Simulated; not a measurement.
**Al in [Ne] 3s2 3p1: an all-electron calculation**

Aim: the levels, the sizes of the orbitals and the parts of the energy of neutral aluminium.

Program: a radial shooting solver on a logarithmic mesh, Libxc functionals. Level of theory: scalar-relativistic Kohn-Sham, exchange-only r2SCAN, spin-polarised, spherical densities, finite nucleus; open shells are filled with parallel spins first. These are calculated values, not measurements, unless marked.

## (1) The atom as given

| Property | Result |
| --- | --- |
| element | aluminium (Z = 13) |
| charge | 0 |
| electrons | 13 |
| configuration | [Ne] 3s2 3p1 |
| nuclear rms radius | 3.061 fm |

Outer shells as boxes (Hund's rule):

Al
```
[Ne] core
3s [↑↓]
3p [↑ ][  ][  ]
```

## (2) Self-consistent calculation

The run's settings:

```text
Z 13
configuration [Ne] 3s2 3p1 4s0 3d0 4p0 4f0
relativity scalar-relativistic
functional r2scan,
spin polarised
nucleus finite rms 3.061 fm
c 137.035999084
```

**Question.** What will this run give?

The runs gave:

```
                        quantity                   value
                    total energy      -242.33866 hartree
exchange-correlation share of it                  7.46 %
                            −T/E                  1.0035
          highest occupied level        3p up, -2.520 eV
    most extended occupied level  3p up, <r> = 3.45 bohr
 radius at density 0.001 e/bohr³               4.59 bohr
    maxima of the radial density                       3
         ionisation energy, NIST         5.986 (exp.) eV
```

The radial density shows 3 maxima for 3 occupied principal shells. Relativity lifts −T/E to 1.003. The top level binds by 2.520 eV, 42 % of the NIST ionisation energy of 5.986 eV; the potential of a semilocal functional falls off too fast, so its top eigenvalue is too shallow. Open shells are spherical and high-spin; term and fine-structure splittings are not resolved.

**Sources of the measured values.**

NIST reports: ionisation energy of Al 5.98577 eV.

Cost: the run behind this needed 0.16 s (wall time) on one thread (processor not recorded).
